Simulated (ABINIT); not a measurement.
A run of ABINIT 10.8.3 (patched build):

Contents of run.abi:

```
# Pseudopotentials
pp_dirpath "./"
pseudos "Ge.GGA_PBE-JTH.xml, Fe.GGA_PBE-JTH.xml"

# Structure
acell 4.1636340796 4.1636340796 2.626466 Angstrom
rprim
     1.0000000000     0.0000000000     0.0000000000
    -0.5000000000     0.8660254038     0.0000000000
     0.0000000000     0.0000000000     1.0000000000
ntypat 2
znucl 32 26
natom 3
typat 1 2 2
xred
     0.0000000000     0.0000000000     0.0000000000
     0.3333333333     0.6666666667     0.5000000000
     0.6666666667     0.3333333333     0.5000000000

# Plane-wave basis
ecut 707.496042 eV
pawecutdg 48.0
pawxcdev 0

# k points
kptopt 1
ngkpt 7 7 10
nshiftk 1
shiftk 0.0 0.0 0.0

# Exchange and correlation
ixc -116133

# Bands and occupations
nband 30
occopt 3
tsmear 0.05 eV

# Spin
nsppol 2
spinat
     0.0000000000     0.0000000000     0.0000000000
     0.0000000000     0.0000000000     5.0000000000
     0.0000000000     0.0000000000     5.0000000000

# SCF cycle
nstep 100
tolvrs 1.0e-9

# Output
iomode 3
prtwf 0
prtden 0
prteig 0
prtebands 0
enunit 1
```

Potentials or basis: JTH PAW PBE v2.0.

Command:

```bash
$ abinit run.abi > log 2>&1
```

Hardware: 1 thread of Arm Neoverse V1 (shared host).

Q: Estimate the wall time of this run.

A: It took 5.3 min on 1 thread of Arm Neoverse V1, on a shared host, peak memory 0.24 GiB. Counts: scf iterations 20, mpi ranks 1, k points 48, bands 30, plane waves 1705.
